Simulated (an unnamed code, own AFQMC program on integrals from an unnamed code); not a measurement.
**AlGe+ (singlet): quantum Monte Carlo beside coupled cluster, 6-31G**

Aim: compute AlGe+ (singlet) with auxiliary-field quantum Monte Carlo on the same integrals as coupled cluster, and set the energies side by side.

Method: 6-31G, frozen cores; program: unnamed code, Gaussian basis, and an in-house AFQMC program on its integrals; all values are calculated.

To be run: Full CI; CCSD(T) on RHF; Full CI in the symmetry of the determinant; PBE (unrestricted); Full CI; CCSDT(Q) on RHF; CCSDTQ on RHF; r2SCAN (unrestricted); PBE0 (unrestricted); B3LYP (unrestricted); CCSD(T) on RHF; wB97M-V (unrestricted); B2PLYP (unrestricted); CCSD(T) on RHF; PBE (unrestricted); r2SCAN (unrestricted); PBE0 (unrestricted); B3LYP (unrestricted); wB97M-V (unrestricted); B2PLYP (unrestricted); Phaseless AFQMC, CISD trial on RHF; Phaseless AFQMC, CID trial on RHF; Phaseless AFQMC, first-order trial on RHF; UHF; CCSD(T) on UHF; Full CI in the symmetry of the determinant; CCSDT(Q) on UHF; CCSDTQ on UHF; Phaseless AFQMC, CISD trial on UHF; Phaseless AFQMC, CID trial on UHF.

5 further runs of the same task are left out: 5 that didn't finish. Runs told in other sessions of the task aren't counted.

### 1 The system

The geometry is a PBE0/def2-TZVP stationary point (not a proven minimum) of the parent state, kept for this charge and spin. No spin-orbit coupling is included. The filled d shell of Ge may be among the frozen orbitals whatever the setting's name suggests.

2 atoms, charge 1, spin multiplicity 1.

Atoms are counted from 1 here; the program's logs count them from 0.

Bond lengths: Ge1–Al2 2.446 Å.

### 2 Full CI

File in.yaml:

```yaml
crystal:
  periodic: [false, false, false]
  atoms:
    - {symbol: Ge, position_ang: [0.000000, 0.000000, 0.000000]}
    - {symbol: Al, position_ang: [0.000000, 0.000000, 2.446378]}
basis:
  gaussian: {orbitals: 6-31G}
total_charge: 1
correlation: {method: fci, electrons: outside_noble_gas}
```

Command:

```console
dft run in.yaml --threads 1 --pin off --events-out ev --progress --plain --max-ram 24576MiB --backend cuda --devices 0, --max-vram 18GiB
```

Output, cut to the lines that bear on the results:

```text
Functional definition: HF
  name "HF"
  cite "Fock, Z. Phys. 61, 126 (1930) doi:10.1007/BF01340294"
  parent pbe
[...]
661 factors; integrals over basis functions are off by at most 1.7e-7 eV
[...]
mean field -63037.34751635 eV, -2316.5797929769 hartree, gradient 8.1e-6 eV, S^2 0.000000; 11 other end points of the search recorded, 0 dependent functions left out; unrestricted orbitals would lower it
[...]
unrestricted determinant -63038.59079650 eV, -2316.6254826798 hartree, S^2 1.0451
19 core orbitals not correlated: weight in the atoms' cores, before any rotation towards them, 0.999 or more for the frozen orbitals, at most 0.000 for the correlated occupied ones
reference -63037.20094963 eV, -2316.5744067496 hartree; 3, 3 occupied and 20, 20 virtual orbitals, 661 factors
state -63040.06836541 eV, -2316.6797823357 hartree
Total energy: -63040.06836541 eV, -2316.6797823357 hartree
```

It took 2.9 s on 1 × NVIDIA H100 80GB HBM3 with 1 thread of AMD EPYC 7R13 (Zen 3), shared host; peak host memory 1.6 GiB.

From the report: 783,900 determinants, symmetry B1.

### 3 CCSD(T) on RHF

Edit in.yaml of step 2 so:

```diff
@@ -8,2 +8,3 @@
 total_charge: 1
-correlation: {method: fci, electrons: outside_noble_gas}
+magnetization: {spin_polarized: false}
+correlation: {method: ccsd_t, electrons: outside_noble_gas, hamiltonian_folder: ham}
```

Same command.

Output, cut to the lines that bear on the results:

```text
Functional definition: HF
  name "HF"
  cite "Fock, Z. Phys. 61, 126 (1930) doi:10.1007/BF01340294"
  parent pbe
[...]
388 factors; integrals over basis functions are off by at most 3.5e-4 eV
[...]
mean field -63037.34748269 eV, -2316.5797917400 hartree, gradient 2.7e-6 eV, S^2 0.000000; 12 other end points of the search recorded, 0 dependent functions left out; unrestricted orbitals would lower it
[...]
19 core orbitals not correlated: weight in the atoms' cores, before any rotation towards them, 0.999 or more for the frozen orbitals, at most 0.000 for the correlated occupied ones
reference -63037.20089317 eV, -2316.5744046744 hartree; 3, 3 occupied and 20, 20 virtual orbitals, 388 factors
second order -1.83656480 eV of doubles, -0.00000000 eV of singles
cycle   1  -2.63376818 eV  change   -1.1e-6 eV  update   4.0e-6
perturbative correction -0.09302004 eV, -0.0034184232 hartree
Total energy: -63039.92768138 eV, -2316.6746122932 hartree
```

Wall time 6 s (1 × NVIDIA H100 80GB HBM3 with 1 thread of AMD EPYC 7R13 (Zen 3), shared host); peak host memory 1.6 GiB.

From the report: correlation -2.7268 eV; T1 0.051; largest double amplitude 0.19.

This run also writes the integrals to the folder ham.

### 4 Full CI in the symmetry of the determinant

File in.yaml:

```yaml
crystal:
  periodic: [false, false, false]
  atoms:
    - {symbol: Ge, position_ang: [0.000000, 0.000000, 0.000000]}
    - {symbol: Al, position_ang: [0.000000, 0.000000, 2.446378]}
basis:
  gaussian: {orbitals: 6-31G, occupation: {up: {"A1": 12, "A2": 1, "B1": 5, "B2": 4}, down: {"A1": 12, "A2": 1, "B1": 5, "B2": 4}}}
total_charge: 1
correlation: {method: fci, electrons: outside_noble_gas}
```

Same command.

Output, cut to the lines that bear on the results:

```text
Functional definition: HF
  name "HF"
  cite "Fock, Z. Phys. 61, 126 (1930) doi:10.1007/BF01340294"
  parent pbe
[...]
661 factors; integrals over basis functions are off by at most 1.7e-7 eV
[...]
mean field -63037.20094963 eV, -2316.5744067496 hartree, gradient 1.2e-6 eV, S^2 0.000000; 0 other end points of the search recorded, 0 dependent functions left out; unrestricted orbitals would lower it
[...]
unrestricted determinant -63038.59079650 eV, -2316.6254826797 hartree, S^2 1.0451
19 core orbitals not correlated: weight in the atoms' cores, before any rotation towards them, 0.999 or more for the frozen orbitals, at most 0.000 for the correlated occupied ones
reference -63037.20094963 eV, -2316.5744067496 hartree; 3, 3 occupied and 20, 20 virtual orbitals, 661 factors
state -63040.03017093 eV, -2316.6783787146 hartree
Total energy: -63040.03017093 eV, -2316.6783787146 hartree
```

It took 3.4 s on 1 × NVIDIA H100 80GB HBM3 with 1 thread of AMD EPYC 7R13 (Zen 3), shared host; peak host memory 1.6 GiB.

From the report: 789,221 determinants, symmetry A1.

### 5 PBE (unrestricted)

File in.yaml:

```yaml
crystal:
  periodic: [false, false, false]
  atoms:
    - {symbol: Ge, position_ang: [0.000000, 0.000000, 0.000000]}
    - {symbol: Al, position_ang: [0.000000, 0.000000, 2.446378]}
basis:
  gaussian: {orbitals: 6-31G}
total_charge: 1
magnetization: {spin_polarized: true, initial_magnetization: 0}
hamiltonian: {xc: {name: PBE}}
output: {orbitals: {seedname: orbitals}}
```

Command:

```console
dft run in.yaml --threads 1 --pin off --events-out ev --progress --plain --max-ram 8192MiB --backend cpu
```

Output, cut to the lines that bear on the results:

```text
Functional definition: PBE
  name "PBE"
  cite "Perdew, Burke & Ernzerhof, Phys. Rev. Lett. 77, 3865 (1996) doi:10.1103/PhysRevLett.77.3865"
  parent pbe
[...]
485 factors; their error is unknown
[...]
mean field -63082.91648447 eV, -2318.2544216677 hartree, gradient 4.9e-6 eV, S^2 1.007639; 18 other end points of the search recorded, 0 dependent functions left out
reference -63082.91651649 eV, -2318.2544228444 hartree; 22, 22 occupied and 20, 20 virtual orbitals, 485 factors
Total energy: -63082.91651649 eV, -2318.2544228444 hartree
```

It took 11 s on 1 thread of AMD EPYC 7R13 (Zen 3), shared host; peak memory 1.6 GiB.

From the report: ⟨S²⟩ of the determinant 1.008 (pure singlet: 0.00). The determinant of PBE (⟨S²⟩ 1.01) is far from a pure spin state, so its energy mixes those of several spin states; that is harmless only where they are near-degenerate.

### 6 Full CI

File in.yaml:

```yaml
hamiltonian:
  integrals:
    folder: ../ham
correlation: {method: fci}
```

Command:

```console
dft run in.yaml --threads 1 --pin off --events-out ev --progress --plain --max-ram 24576MiB --backend cuda --devices 0, --max-vram 18GiB
```

Output:

```text
Functional definition: HF
  name "HF"
  cite "Fock, Z. Phys. 61, 126 (1930) doi:10.1007/BF01340294"
  parent pbe
  exchange = exact_x
  correlation = 0
reference -63037.20089317 eV, -2316.5744046744 hartree; 3, 3 occupied and 20, 20 virtual orbitals, 388 factors
state -63040.06826635 eV, -2316.6797786955 hartree
Total energy: -63040.06826635 eV, -2316.6797786955 hartree
```

It took 3.2 s on 1 × NVIDIA H100 80GB HBM3 with 1 thread of AMD EPYC 7R13 (Zen 3), shared host; peak host memory 1.6 GiB.

From the report: 783,900 determinants.

### 7 CCSDT(Q) on RHF

File in.yaml:

```yaml
crystal:
  periodic: [false, false, false]
  atoms:
    - {symbol: Ge, position_ang: [0.000000, 0.000000, 0.000000]}
    - {symbol: Al, position_ang: [0.000000, 0.000000, 2.446378]}
basis:
  gaussian: {orbitals: 6-31G}
total_charge: 1
magnetization: {spin_polarized: false}
correlation: {method: ccsdt_q, electrons: outside_noble_gas}
```

The command is unchanged.

Output, cut to the lines that bear on the results:

```text
Functional definition: HF
  name "HF"
  cite "Fock, Z. Phys. 61, 126 (1930) doi:10.1007/BF01340294"
  parent pbe
[...]
661 factors; integrals over basis functions are off by at most 1.7e-7 eV
[...]
mean field -63037.34751635 eV, -2316.5797929769 hartree, gradient 8.1e-6 eV, S^2 0.000000; 11 other end points of the search recorded, 0 dependent functions left out; unrestricted orbitals would lower it
[...]
reference -63037.20094963 eV, -2316.5744067496 hartree; 3, 3 occupied and 20, 20 virtual orbitals, 661 factors
second order -1.83664844 eV of doubles, -0.00000000 eV of singles
cycle   1  -2.25143520 eV  change   -4.1e-1 eV  update   1.1e-1
[...]
cycle  27  -2.76992861 eV  change    1.2e-7 eV  update   1.4e-7
perturbative correction -0.04016178 eV, -0.0014759183 hartree
WARN: these amplitudes may be one of several solutions (largest doubles amplitude 0.54, level shift 0.00 eV)
Total energy: -63040.01104003 eV, -2316.6776756669 hartree
```

Wall time 7.5 s (1 × NVIDIA H100 80GB HBM3 with 1 thread of AMD EPYC 7R13 (Zen 3), shared host); peak host memory 1.6 GiB.

From the report: correlation -2.8101 eV; T1 0.045; largest double amplitude 0.54. The report flags that the cluster equations may have other roots.

### 8 CCSDTQ on RHF

Edit in.yaml of step 7 so:

```diff
@@ -9,2 +9,2 @@
 magnetization: {spin_polarized: false}
-correlation: {method: ccsdt_q, electrons: outside_noble_gas}
+correlation: {method: ccsdtq, electrons: outside_noble_gas}
```

Launched as before.

Output, cut to the lines that bear on the results:

```text
Functional definition: HF
  name "HF"
  cite "Fock, Z. Phys. 61, 126 (1930) doi:10.1007/BF01340294"
  parent pbe
[...]
661 factors; integrals over basis functions are off by at most 1.7e-7 eV
[...]
mean field -63037.34751635 eV, -2316.5797929769 hartree, gradient 8.1e-6 eV, S^2 0.000000; 11 other end points of the search recorded, 0 dependent functions left out; unrestricted orbitals would lower it
[...]
reference -63037.20094963 eV, -2316.5744067496 hartree; 3, 3 occupied and 20, 20 virtual orbitals, 661 factors
second order -1.83664844 eV of doubles, -0.00000000 eV of singles
cycle   1  -2.25143584 eV  change   -4.1e-1 eV  update   1.1e-1
[...]
cycle  12  -2.82763204 eV  change    1.8e-7 eV  update   2.4e-7
WARN: these amplitudes may be one of several solutions (largest doubles amplitude 0.91, level shift 0.00 eV)
Total energy: -63040.02858168 eV, -2316.6783203106 hartree
```

Wall time 10 s (1 × NVIDIA H100 80GB HBM3 with 1 thread of AMD EPYC 7R13 (Zen 3), shared host); peak host memory 1.6 GiB.

From the report: correlation -2.8276 eV; T1 0.042; largest double amplitude 0.91. The report flags that the cluster equations may have other roots.

### 9 r2SCAN (unrestricted)

Edit in.yaml of step 8 so:

```diff
@@ -8,3 +8,3 @@
 total_charge: 1
-magnetization: {spin_polarized: false}
-correlation: {method: ccsdtq, electrons: outside_noble_gas}
+magnetization: {spin_polarized: true, initial_magnetization: 0}
+hamiltonian: {xc: {name: r2SCAN}}
```

Command:

```console
dft run in.yaml --threads 1 --pin off --events-out ev --progress --plain --max-ram 8192MiB --backend cpu
```

Output, cut to the lines that bear on the results:

```text
Functional definition: r2SCAN
  name "r2SCAN"
  cite "Furness, Kaplan, Ning, Perdew & Sun, J. Phys. Chem. Lett. 11, 8208 (2020) doi:10.1021/acs.jpclett.0c02405"
  cite "Furness, Kaplan, Ning, Perdew & Sun, J. Phys. Chem. Lett. 11, 9248 (2020) doi:10.1021/acs.jpclett.0c03077"
  parent r2scan
[...]
485 factors; their error is unknown
[...]
mean field -63093.64108907 eV, -2318.6485436175 hartree, gradient 2.3e-6 eV, S^2 1.030367; 20 other end points of the search recorded, 0 dependent functions left out
reference -63093.64110407 eV, -2318.6485441687 hartree; 22, 22 occupied and 20, 20 virtual orbitals, 485 factors
Total energy: -63093.64110407 eV, -2318.6485441687 hartree
```

Run time: 27 s. Hardware: 1 thread of AMD EPYC 7R13 (Zen 3), shared host; peak memory 1.6 GiB.

From the report: ⟨S²⟩ of the determinant 1.030 (pure singlet: 0.00). The determinant of r2SCAN (⟨S²⟩ 1.03) is far from a pure spin state, so its energy mixes those of several spin states; that is harmless only where they are near-degenerate.

### 10 PBE0 (unrestricted)

Edit in.yaml of step 9 so:

```diff
@@ -9,2 +9,3 @@
 magnetization: {spin_polarized: true, initial_magnetization: 0}
-hamiltonian: {xc: {name: r2SCAN}}
+hamiltonian: {xc: {name: PBE0}}
+output: {orbitals: {seedname: orbitals}}
```

The command is unchanged.

Output, cut to the lines that bear on the results:

```text
Functional definition: PBE0
  name "PBE0"
  cite "Adamo & Barone, J. Chem. Phys. 110, 6158 (1999) doi:10.1063/1.478522"
  cite "Perdew, Burke & Ernzerhof, Phys. Rev. Lett. 77, 3865 (1996) doi:10.1103/PhysRevLett.77.3865"
  parent pbe
[...]
388 factors; integrals over basis functions are off by at most 3.5e-4 eV
[...]
mean field -63085.04367211 eV, -2318.3325943715 hartree, gradient 1.8e-6 eV, S^2 1.011322; 12 other end points of the search recorded, 0 dependent functions left out
reference -63085.04369710 eV, -2318.3325952901 hartree; 22, 22 occupied and 20, 20 virtual orbitals, 388 factors
Total energy: -63085.04369710 eV, -2318.3325952901 hartree
```

Run time: 6.5 s. Hardware: 1 thread of AMD EPYC 7R13 (Zen 3), shared host; peak memory 1.6 GiB.

From the report: ⟨S²⟩ of the determinant 1.011 (pure singlet: 0.00). The determinant of PBE0 (⟨S²⟩ 1.01) is far from a pure spin state, so its energy mixes those of several spin states; that is harmless only where they are near-degenerate.

### 11 B3LYP (unrestricted)

Edit in.yaml of step 10 so:

```diff
@@ -9,3 +9,2 @@
 magnetization: {spin_polarized: true, initial_magnetization: 0}
-hamiltonian: {xc: {name: PBE0}}
-output: {orbitals: {seedname: orbitals}}
+hamiltonian: {xc: {name: B3LYP}}
```

Same command.

Output, cut to the lines that bear on the results:

```text
Functional definition: B3LYP
  name "B3LYP"
  cite "Stephens, Devlin, Chabalowski & Frisch, J. Phys. Chem. 98, 11623 (1994) doi:10.1021/j100096a001"
  cite "Becke, Phys. Rev. A 38, 3098 (1988) doi:10.1103/PhysRevA.38.3098"
  cite "Lee, Yang & Parr, Phys. Rev. B 37, 785 (1988) doi:10.1103/PhysRevB.37.785"
  cite "Vosko, Wilk & Nusair, Can. J. Phys. 58, 1200 (1980) doi:10.1139/p80-159"
[...]
388 factors; integrals over basis functions are off by at most 3.5e-4 eV
[...]
mean field -63097.08809408 eV, -2318.7752187149 hartree, gradient 4.3e-6 eV, S^2 1.007509; 14 other end points of the search recorded, 0 dependent functions left out
reference -63097.08827925 eV, -2318.7752255200 hartree; 22, 22 occupied and 20, 20 virtual orbitals, 388 factors
Total energy: -63097.08827925 eV, -2318.7752255200 hartree
```

Wall time 10 s (1 thread of AMD EPYC 7R13 (Zen 3), shared host); peak memory 1.6 GiB.

From the report: ⟨S²⟩ of the determinant 1.008 (pure singlet: 0.00). The determinant of B3LYP (⟨S²⟩ 1.01) is far from a pure spin state, so its energy mixes those of several spin states; that is harmless only where they are near-degenerate.

### 12 CCSD(T) on RHF

File in.yaml:

```yaml
crystal:
  periodic: [false, false, false]
  atoms:
    - {symbol: Ge, position_ang: [0.000000, 0.000000, 0.000000]}
    - {symbol: Al, position_ang: [0.000000, 0.000000, 2.446378]}
basis:
  gaussian: {orbitals: def2-TZVPP}
total_charge: 1
magnetization: {spin_polarized: false}
correlation: {method: ccsd_t, electrons: outside_noble_gas}
```

Command:

```console
dft run in.yaml --threads 1 --pin off --events-out ev --progress --plain --max-ram 24576MiB --backend cuda --devices 0, --max-vram 18GiB
```

Output, cut to the lines that bear on the results:

```text
Functional definition: HF
  name "HF"
  cite "Fock, Z. Phys. 61, 126 (1930) doi:10.1007/BF01340294"
  parent pbe
[...]
583 factors; integrals over basis functions are off by at most 1.0e-3 eV
[...]
mean field -63047.26374744 eV, -2316.9442077482 hartree, gradient 3.7e-6 eV, S^2 0.000000; 12 other end points of the search recorded, 0 dependent functions left out; unrestricted orbitals would lower it
[...]
19 core orbitals not correlated: weight in the atoms' cores, before any rotation towards them, 1.000 or more for the frozen orbitals, at most 0.000 for the correlated occupied ones
reference -63047.05423162 eV, -2316.9365081837 hartree; 3, 3 occupied and 68, 68 virtual orbitals, 583 factors
second order -3.23660085 eV of doubles, -0.00000000 eV of singles
cycle   1  -4.02528912 eV  change    1.3e-6 eV  update   3.0e-6
perturbative correction -0.25142501 eV, -0.0092396987 hartree
Total energy: -63051.33094575 eV, -2317.0936745292 hartree
```

Wall time 27 s (1 × NVIDIA H100 80GB HBM3 with 1 thread of AMD EPYC 7R13 (Zen 3), shared host); peak host memory 1.6 GiB.

From the report: correlation -4.2767 eV; T1 0.037; largest double amplitude 0.15.

### 13 wB97M-V (unrestricted)

File in.yaml:

```yaml
crystal:
  periodic: [false, false, false]
  atoms:
    - {symbol: Ge, position_ang: [0.000000, 0.000000, 0.000000]}
    - {symbol: Al, position_ang: [0.000000, 0.000000, 2.446378]}
basis:
  gaussian: {orbitals: 6-31G}
total_charge: 1
magnetization: {spin_polarized: true, initial_magnetization: 0}
hamiltonian: {xc: {name: wB97M-V}}
output: {orbitals: {seedname: orbitals}}
```

Command:

```console
dft run in.yaml --threads 1 --pin off --events-out ev --progress --plain --max-ram 8192MiB --backend cpu
```

Output, cut to the lines that bear on the results:

```text
Functional definition: wB97M-V
  name "wB97M-V"
  cite "Mardirossian & Head-Gordon, J. Chem. Phys. 144, 214110 (2016) doi:10.1063/1.4952647"
  cite "Becke, J. Chem. Phys. 107, 8554 (1997) doi:10.1063/1.475007"
  cite "Vydrov & Van Voorhis, J. Chem. Phys. 133, 244103 (2010) doi:10.1063/1.3521275"
  # Of w^i u^j: cxij and so on, Table III.
[...]
  gx(w, u) = 1 - cx + cx01*u + cx10*w
[...]
388 factors; integrals over basis functions are off by at most 3.5e-4 eV
133 factors; integrals over basis functions are off by at most 1.7e-5 eV
[...]
mean field -63091.92045100 eV, -2318.5853113348 hartree, gradient 6.3e-6 eV, S^2 1.010431; 8 other end points of the search recorded, 0 dependent functions left out
reference -63091.92048655 eV, -2318.5853126411 hartree; 22, 22 occupied and 20, 20 virtual orbitals, 388 factors
Total energy: -63091.92048655 eV, -2318.5853126411 hartree
```

It took 18 s on 1 thread of AMD EPYC 7R13 (Zen 3), shared host; peak memory 1.6 GiB.

From the report: ⟨S²⟩ of the determinant 1.010 (pure singlet: 0.00). The determinant of wB97M-V (⟨S²⟩ 1.01) is far from a pure spin state, so its energy mixes those of several spin states; that is harmless only where they are near-degenerate.

### 14 B2PLYP (unrestricted)

Edit in.yaml of step 13 so:

```diff
@@ -9,3 +9,3 @@
 magnetization: {spin_polarized: true, initial_magnetization: 0}
-hamiltonian: {xc: {name: wB97M-V}}
-output: {orbitals: {seedname: orbitals}}
+hamiltonian: {xc: {name: B2PLYP}}
+correlation: {electrons: outside_noble_gas}
```

Same command.

Output, cut to the lines that bear on the results:

```text
Functional definition: B2PLYP
  name "B2PLYP"
  cite "Grimme, J. Chem. Phys. 124, 034108 (2006) doi:10.1063/1.2148954"
  cite "Becke, Phys. Rev. A 38, 3098 (1988) doi:10.1103/PhysRevA.38.3098"
  cite "Lee, Yang & Parr, Phys. Rev. B 37, 785 (1988) doi:10.1103/PhysRevB.37.785"
[...]
388 factors; integrals over basis functions are off by at most 3.5e-4 eV
[...]
mean field -63080.25253125 eV, -2318.1565231926 hartree, gradient 5.1e-6 eV, S^2 1.018687; 12 other end points of the search recorded, 0 dependent functions left out
19 core orbitals not correlated: weight in the atoms' cores, before any rotation towards them, 0.999 or more for the frozen orbitals, at most 0.000 for the correlated occupied ones
reference -63080.25264744 eV, -2318.1565274624 hartree; 3, 3 occupied and 20, 20 virtual orbitals, 388 factors
second order -1.56746181 eV of doubles, -0.00000000 eV of singles
Total energy: -63080.67586213 eV, -2318.1720803154 hartree
```

Run time: 7 s. Hardware: 1 thread of AMD EPYC 7R13 (Zen 3), shared host; peak memory 1.6 GiB.

From the report: ⟨S²⟩ of the determinant 1.019 (pure singlet: 0.00). The determinant of B2PLYP (⟨S²⟩ 1.02) is far from a pure spin state, so its energy mixes those of several spin states; that is harmless only where they are near-degenerate.

### 15 CCSD(T) on RHF

File in.yaml:

```yaml
crystal:
  periodic: [false, false, false]
  atoms:
    - {symbol: Ge, position_ang: [0.000000, 0.000000, 0.000000]}
    - {symbol: Al, position_ang: [0.000000, 0.000000, 2.446378]}
basis:
  gaussian: {orbitals: "def2-QZVPP.json"}
total_charge: 1
magnetization: {spin_polarized: false}
correlation: {method: ccsd_t, electrons: outside_noble_gas}
```

Command:

```console
dft run in.yaml --threads 1 --pin off --events-out ev --progress --plain --max-ram 24576MiB --backend cuda --devices 0, --max-vram 18GiB
```

Output, cut to the lines that bear on the results:

```text
Functional definition: HF
  name "HF"
  cite "Fock, Z. Phys. 61, 126 (1930) doi:10.1007/BF01340294"
  parent pbe
[...]
1033 factors; integrals over basis functions are off by at most 1.0e-3 eV
[...]
mean field -63048.56480277 eV, -2316.9920206498 hartree, gradient 7.3e-6 eV, S^2 0.000000; 12 other end points of the search recorded, 0 dependent functions left out; unrestricted orbitals would lower it
[...]
19 core orbitals not correlated: weight in the atoms' cores, before any rotation towards them, 1.000 or more for the frozen orbitals, at most 0.000 for the correlated occupied ones
reference -63048.35558936 eV, -2316.9843321988 hartree; 3, 3 occupied and 137, 137 virtual orbitals, 1033 factors
second order -3.45606629 eV of doubles, -0.00000000 eV of singles
cycle   1  -4.17227874 eV  change    9.6e-7 eV  update   3.2e-6
perturbative correction -0.27378563 eV, -0.0100614364 hartree
Total energy: -63052.80165374 eV, -2317.1477220509 hartree
```

Run time: 70 s. Hardware: 1 × NVIDIA H100 80GB HBM3 with 1 thread of AMD EPYC 7R13 (Zen 3), shared host; peak host memory 1.6 GiB.

From the report: correlation -4.4461 eV; T1 0.038; largest double amplitude 0.15.

(Part 1 of 4 ends here.)
